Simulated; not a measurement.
# K in [Ar] 4s1: an all-electron calculation

What are the levels of neutral potassium, how large are its shells, and how does its energy divide?

Program: a radial shooting solver on a logarithmic mesh, Libxc functionals. Level of theory: non-relativistic Kohn-Sham, r2SCAN, spin-polarised, spherical densities, point nucleus; open shells are filled with parallel spins first. These are calculated values, not measurements, unless marked.

### Step 1. The atom as given

| Item | Value |
| --- | --- |
| element | potassium (Z = 19) |
| charge | 0 |
| electrons | 19 |
| configuration | [Ar] 4s1 |

Outer shells as boxes (Hund's rule):

K
```
[Ar] core
4s [↑ ]
```

### Step 2. Self-consistent calculation

Input:

```text
Z 19
configuration [Ar] 4s1 3d0 4p0 5s0 4f0
relativity non-relativistic
functional r2scan,r2scan
spin polarised
nucleus point
```

Q: Predict the outcome of this run.

The runs gave:

```
                        quantity                   value
                    total energy      -599.88753 hartree
exchange-correlation share of it                  5.57 %
                            −T/E                  0.9990
          highest occupied level        4s up, -2.585 eV
    most extended occupied level  4s up, <r> = 4.98 bohr
 radius at density 0.001 e/bohr³               4.46 bohr
    maxima of the radial density                       3
         ionisation energy, NIST         4.341 (exp.) eV
```

The radial density shows 3 maxima for 4 occupied principal shells; where shells overlap, one shows as a shoulder or not at all. The ratio −T/E is 0.9990; for a non-relativistic Coulomb system it is 1 up to the kinetic part of correlation. Minus the highest eigenvalue, 2.585 eV, is 60 % of the tabulated ionisation energy (4.341 eV); the potential of a semilocal functional falls off too fast, so its top eigenvalue is too shallow. 

**Sources of the measured values.**

From NIST: ionisation energy of K 4.34066 eV.

The run behind this took 0.17 s of wall time on one thread (processor not recorded).
